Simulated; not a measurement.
# Br₂GaHO: a spread of methods and bases

Aim: run Br₂GaHO under a spread of inputs, and see what each costs and gives.

Method: the settings change from run to run; program: unnamed code, Gaussian basis.

## Step 1: The geometry

The geometry comes from an earlier relaxation with PBE0-D4 in a triple-zeta def2 set; it is a stationary point.

5 atoms, charge 0, spin multiplicity 1.

Atoms are counted from 1 here; the program's logs count them from 0.

Bond lengths: O1–Ga2 1.767 Å, O1–H5 0.961 Å, Ga2–Br3 2.270 Å, Ga2–Br4 2.255 Å. Angles: Ga2–O1–H5 112.8°, O1–Ga2–Br3 120.3°, O1–Ga2–Br4 118.3°, Br3–Ga2–Br4 121.4°.

## Step 2: PBE-QIDH/aug-cc-pVTZ

Options: charge +1, multiplicity 2, relativity set to scalar.

Input file in.yaml:

```yaml
crystal:
  periodic: [false, false, false]
  atoms:
    - {symbol: O, position_ang: [-0.174013, 1.411829, -0.052952]}
    - {symbol: Ga, position_ang: [-0.126922, -0.354066, -0.111191]}
    - {symbol: Br, position_ang: [1.562974, -1.487912, 0.895603]}
    - {symbol: Br, position_ang: [-1.778083, -1.432572, -1.203621]}
    - {symbol: H, position_ang: [0.565944, 1.789020, 0.430862]}
basis:
  gaussian: {orbitals: aug-cc-pVTZ}
total_charge: 1
magnetization: {spin_polarized: true, initial_magnetization: 1}
hamiltonian: {xc: {name: PBE-QIDH}, pseudopotentials: {relativity: scalar}}
```

The run is started by

```console
$ dft run in.yaml --threads 2 --pin off --events-out ev --progress --plain --max-ram 32768MiB --backend cpu
```

The program printed:

```text
Functional definition: PBE-QIDH
  name "PBE-QIDH"
  cite "Brémond, Sancho-García, Pérez-Jiménez & Adamo, J. Chem. Phys. 141, 031101 (2014) doi:10.1063/1.4890314"
  cite "Perdew, Burke & Ernzerhof, Phys. Rev. Lett. 77, 3865 (1996) doi:10.1103/PhysRevLett.77.3865"
  parameter a = 3^(-1/3)
  parameter c = 1/3
  exchange = (1 - a)*pbe_x + a*exact_x
  correlation = (1 - c)*pbe_c + c*(mp2_os + mp2_ss)
1555 factors; integrals over basis functions are off by at most 6.9e-4 eV
mean field evaluation 1: about -196218.0421 eV, gradient 4.7e1 eV
mean field evaluation 2: about -196218.1539 eV, gradient 4.7e1 eV
mean field evaluation 4: about -196224.8670 eV, gradient 1.4e1 eV
mean field evaluation 8: about -196225.8811 eV, gradient 1.4e0 eV
mean field evaluation 16: about -196225.9041 eV, gradient 1.7e-1 eV
mean field evaluation 32: about -196226.0191 eV, gradient 1.1e-1 eV
mean field evaluation 64: about -196225.6060 eV, gradient 1.7e-2 eV
mean field -196226.01926936 eV, -7211.1732013762 hartree, gradient 3.5e-6 eV, S^2 0.758122; 7 other end points of the search recorded, 0 dependent functions left out
28 core orbitals not correlated: weight in the atoms' cores, before any rotation towards them, 1.000 or more for the frozen orbitals, at most 0.000 for the correlated occupied ones
reference -196226.01928974 eV, -7211.1732021248 hartree; 27, 26 occupied and 191, 192 virtual orbitals, 1555 factors
second order -25.75454118 eV of doubles, -0.00000000 eV of singles
Total energy: -196234.60413680 eV, -7211.4886894352 hartree
Relativity: scalar
```

Wall time 2.7 min (2 threads, shared host); peak memory 1.4 GiB.

⟨S²⟩ 0.758.

## Step 3: r2SCAN/def2-TZVPD

This run has a grid of angular degree 47, finite nuclei, D3(BJ) dispersion.

Edit in.yaml of step 2 so:

```diff
@@ -9,5 +9,3 @@
 basis:
-  gaussian: {orbitals: aug-cc-pVTZ}
-total_charge: 1
-magnetization: {spin_polarized: true, initial_magnetization: 1}
-hamiltonian: {xc: {name: PBE-QIDH}, pseudopotentials: {relativity: scalar}}
+  gaussian: {orbitals: def2-TZVPD, final_grid: {core_spheres: 20, valence_spheres: 16, degree: 47}, nuclear_model: gaussian}
+hamiltonian: {xc: {name: r2SCAN}, dispersion: d3bj}
```

Same command.

The program printed:

```text
Warning: the engine holds no damping parameters fitted to this dispersion correction and functional, so the run takes those fitted to r2scan beside the three-body term, which d3bj leaves out (hamiltonian.dispersion, under Limitations)
Functional definition: r2SCAN
  name "r2SCAN"
  cite "Furness, Kaplan, Ning, Perdew & Sun, J. Phys. Chem. Lett. 11, 8208 (2020) doi:10.1021/acs.jpclett.0c02405"
  cite "Furness, Kaplan, Ning, Perdew & Sun, J. Phys. Chem. Lett. 11, 9248 (2020) doi:10.1021/acs.jpclett.0c03077"
  parent r2scan
  parameter k0 = 0.174
  parameter k1 = 0.065
  parameter a1 = 4.9479
  exchange = r2scan_x(k0 = k0, k1 = k1, a1 = a1)
  correlation = r2scan_c
1451 factors; their error is unknown
mean field evaluation 1: about -194528.9704 eV, gradient 6.8e1 eV
mean field evaluation 2: about -194446.6533 eV, gradient 1.8e2 eV
mean field evaluation 4: about -194535.5723 eV, gradient 2.1e1 eV
mean field evaluation 8: about -194536.1740 eV, gradient 1.5e-1 eV
mean field evaluation 16: about -194536.1390 eV, gradient 4.4e-4 eV
mean field -194536.13904675 eV, -7149.0712486372 hartree, gradient 2.5e-5 eV, S^2 0.000000; 0 other end points of the search recorded, 0 dependent functions left out
reference -194536.13906931 eV, -7149.0712494659 hartree; 55, 55 occupied and 162, 162 virtual orbitals, 1451 factors
Total energy: -194536.17382311 eV, -7149.0725266446 hartree
```

It took 12 s on 2 threads, shared host.

## Step 4: wPBEh/def2-SVPD

This run has atoms shaken by 0.03 Å, the search for lower states set to off.

Input file in.yaml:

```yaml
crystal:
  periodic: [false, false, false]
  atoms:
    - {symbol: O, position_ang: [-0.131957, 1.346369, -0.082671]}
    - {symbol: Ga, position_ang: [-0.142276, -0.403082, -0.125736]}
    - {symbol: Br, position_ang: [1.553720, -1.541832, 0.928192]}
    - {symbol: Br, position_ang: [-1.810531, -1.436925, -1.221952]}
    - {symbol: H, position_ang: [0.579674, 1.795768, 0.450988]}
basis:
  gaussian: {orbitals: def2-SVPD}
hamiltonian: {xc: {name: wPBEh}}
scf: {lower_state_search: off}
```

The command is unchanged.

The program printed:

```text
Functional definition: wPBEh
  name "wPBEh"
  cite "Heyd, Scuseria & Ernzerhof, J. Chem. Phys. 118, 8207 (2003) doi:10.1063/1.1564060"
  cite "Krukau, Vydrov, Izmaylov & Scuseria, J. Chem. Phys. 125, 224106 (2006) doi:10.1063/1.2404663"
  cite "Heyd & Scuseria, J. Chem. Phys. 120, 7274 (2004) doi:10.1063/1.1668634"
  cite "Ernzerhof & Perdew, J. Chem. Phys. 109, 3313 (1998) doi:10.1063/1.476928"
  cite "Perdew, Burke & Ernzerhof, Phys. Rev. Lett. 77, 3865 (1996) doi:10.1103/PhysRevLett.77.3865"
  parent pbe
  parameter a = 0.25
  parameter omega = 0.11/bohr
  exchange = wpbe_x - a*pbe_x_sr(omega) + a*exact_x_sr(omega)
  correlation = pbe_c
these checks for a lower state are left out or cut short: stability, starts, cluster_reference, orbital_swaps, neighbouring_geometries, increment
1441 factors; integrals over basis functions are off by at most 9.1e-4 eV
97 factors; integrals over basis functions are off by at most 7.1e-6 eV
mean field evaluation 1: about -194480.8005 eV, gradient 6.0e1 eV
mean field evaluation 2: about -194435.9962 eV, gradient 1.5e2 eV
mean field evaluation 4: about -194486.6669 eV, gradient 1.2e1 eV
mean field evaluation 8: about -194486.9239 eV, gradient 7.2e-1 eV
mean field evaluation 16: about -194486.9251 eV, gradient 4.2e-5 eV
mean field -194486.92508927 eV, -7147.2626690582 hartree, gradient 2.4e-6 eV, S^2 0.000000; 0 other end points of the search recorded, 0 dependent functions left out
reference -194486.92514534 eV, -7147.2626711187 hartree; 55, 55 occupied and 96, 96 virtual orbitals, 1441 factors
Total energy: -194486.92514534 eV, -7147.2626711187 hartree
Checks for a lower state left out: stability, starts, cluster_reference, orbital_swaps, neighbouring_geometries, increment
```

It took 4.7 s on 2 threads, shared host.

## Step 5: wB97/pcseg-2

Set apart from the defaults: charge +1, multiplicity 2, restricted open-shell orbitals, relativity set to scalar.

Input file in.yaml:

```yaml
crystal:
  periodic: [false, false, false]
  atoms:
    - {symbol: O, position_ang: [-0.174013, 1.411829, -0.052952]}
    - {symbol: Ga, position_ang: [-0.126922, -0.354066, -0.111191]}
    - {symbol: Br, position_ang: [1.562974, -1.487912, 0.895603]}
    - {symbol: Br, position_ang: [-1.778083, -1.432572, -1.203621]}
    - {symbol: H, position_ang: [0.565944, 1.789020, 0.430862]}
basis:
  gaussian: {orbitals: pcseg-2}
total_charge: 1
magnetization: {spin_polarized: false, initial_magnetization: 1}
hamiltonian: {xc: {name: wB97}, pseudopotentials: {relativity: scalar}}
```

Same command.

The program printed:

```text
Functional definition: wB97
  name "wB97"
  cite "Chai & Head-Gordon, J. Chem. Phys. 128, 084106 (2008) doi:10.1063/1.2834918"
  cite "Becke, J. Chem. Phys. 107, 8554 (1997) doi:10.1063/1.475007"
  parameter omega = 0.4/bohr
  parameter cx1 = 1.13116
  parameter cx2 = -2.74915
  parameter cx3 = 12.0900
  parameter cx4 = -5.71642
  parameter css1 = -2.55352
  parameter css2 = 11.8926
  parameter css3 = -26.9452
  parameter css4 = 17.0927
  parameter cos1 = 3.99051
  parameter cos2 = -17.0066
  parameter cos3 = 1.07292
  parameter cos4 = 8.88211
  # The coefficients of nought are those of the uniform gas.
  exchange = spin_sum(e_x_unif_sr(omega)*poly(b97_u_x, 1, cx1, cx2, cx3, cx4)) + exact_x_lr(omega)
  correlation = spin_sum(e_c_pw_same_spin*poly(b97_u_same, 1, css1, css2, css3, css4))
      + integral(e_c_pw_opposite_spin*poly(b97_u_opposite, 1, cos1, cos2, cos3, cos4))
1322 factors; their error is unknown
333 factors; integrals over basis functions are off by at most 4.3e-5 eV
mean field evaluation 1: about -196298.1228 eV, gradient 7.7e1 eV
mean field evaluation 2: about -196264.1926 eV, gradient 1.3e2 eV
mean field evaluation 4: about -196307.8934 eV, gradient 1.1e1 eV
mean field evaluation 8: about -196308.1200 eV, gradient 2.7e-1 eV
mean field evaluation 16: about -196298.1227 eV, gradient 7.7e1 eV
mean field evaluation 32: about -196214.2217 eV, gradient 4.4e2 eV
mean field evaluation 64: about -196284.6087 eV, gradient 3.5e1 eV
mean field -196308.14064578 eV, -7214.1911062957 hartree, gradient 9.3e-6 eV, S^2 0.750000; 7 other end points of the search recorded, 0 dependent functions left out
reference -196308.14063608 eV, -7214.1911059389 hartree; 55, 54 occupied and 118, 119 virtual orbitals, 1322 factors
Total energy: -196308.14063608 eV, -7214.1911059389 hartree
Relativity: scalar
```

Wall time 2.1 min (2 threads, shared host); peak memory 0.86 GiB.

## Step 6: CAM-B3LYP/cc-pVTZ-DK

This run has atoms shaken by 0.15 Å, a point charge of 1.00 e beside it, D3(BJ) with three-body dispersion.

Input file in.yaml:

```yaml
crystal:
  periodic: [false, false, false]
  atoms:
    - {symbol: O, position_ang: [-0.280320, 1.621765, 0.091052]}
    - {symbol: Ga, position_ang: [-0.032411, -0.647335, -0.104664]}
    - {symbol: Br, position_ang: [1.556716, -1.463862, 0.769637]}
    - {symbol: Br, position_ang: [-1.788187, -1.677005, -1.141980]}
    - {symbol: H, position_ang: [0.392260, 1.942076, 0.471968]}
basis:
  gaussian: {orbitals: cc-pVTZ-DK, point_charges: [{charge: 1.00, position_ang: [4.368, -0.261, 0.375]}]}
hamiltonian: {xc: {name: CAM-B3LYP}, dispersion: d3bjatm}
output: {forces: true}
```

The command is unchanged.

The program printed:

```text
Functional definition: CAM-B3LYP
  name "CAM-B3LYP"
  cite "Yanai, Tew & Handy, Chem. Phys. Lett. 393, 51 (2004) doi:10.1016/j.cplett.2004.06.011"
  cite "Iikura, Tsuneda, Yanai & Hirao, J. Chem. Phys. 115, 3540 (2001) doi:10.1063/1.1383587"
  cite "Becke, Phys. Rev. A 38, 3098 (1988) doi:10.1103/PhysRevA.38.3098"
  cite "Lee, Yang & Parr, Phys. Rev. B 37, 785 (1988) doi:10.1103/PhysRevB.37.785"
  cite "Vosko, Wilk & Nusair, Can. J. Phys. 58, 1200 (1980) doi:10.1139/p80-159"
  parameter alpha = 0.19
  parameter beta = 0.46
  parameter omega = 0.33/bohr
  parameter ac = 0.81
  # Exact exchange under (alpha + beta erf(omega r))/r, Becke's under what is left of 1/r.
  exchange = (1 - alpha - beta)*b88_x + beta*b88_x_sr(omega) + alpha*exact_x + beta*exact_x_lr(omega)
  correlation = (1 - ac)*vwn5_c + ac*lyp_c
1426 factors; their error is unknown
235 factors; integrals over basis functions are off by at most 5.1e-5 eV
mean field evaluation 1: about -196805.8595 eV, gradient 6.8e1 eV
mean field evaluation 2: about -196721.3606 eV, gradient 1.7e2 eV
mean field evaluation 4: about -196813.8604 eV, gradient 1.2e1 eV
mean field evaluation 8: about -196814.0644 eV, gradient 1.5e-1 eV
mean field evaluation 16: about -196814.6745 eV, gradient 2.7e-3 eV
mean field -196814.67445532 eV, -7232.8058804553 hartree, gradient 1.4e-5 eV, S^2 0.000000; 0 other end points of the search recorded, 0 dependent functions left out
the calculation of the forces begins
reference -196814.67457182 eV, -7232.8058847366 hartree; 55, 55 occupied and 118, 118 virtual orbitals, 1426 factors
Total energy: -196814.80677583 eV, -7232.8107431443 hartree
Relativity: scalar
Atom 0 at    -0.280320     1.621765     0.091052 Å, force    -7.858249    -7.818332    -5.201690 eV/Å
Atom 1 at    -0.032411    -0.647335    -0.104664 Å, force    -7.040424     6.548949    -3.087481 eV/Å
Atom 2 at     1.556716    -1.463862     0.769637 Å, force     6.047186    -2.859997     3.036468 eV/Å
Atom 3 at    -1.788187    -1.677005    -1.141980 Å, force     0.836153     0.456030     0.444536 eV/Å
Atom 4 at     0.392260     1.942076     0.471968 Å, force     8.316810     3.764717     4.768782 eV/Å
Dipole moment:    -0.138272    -0.535456     0.034060 e Å
```

Run time: 15 s. Hardware: 2 threads, shared host; peak memory 0.78 GiB.

Largest force 12.245 eV/Å, dipole 2.66 D.

(Continued in part 2 of 2.)
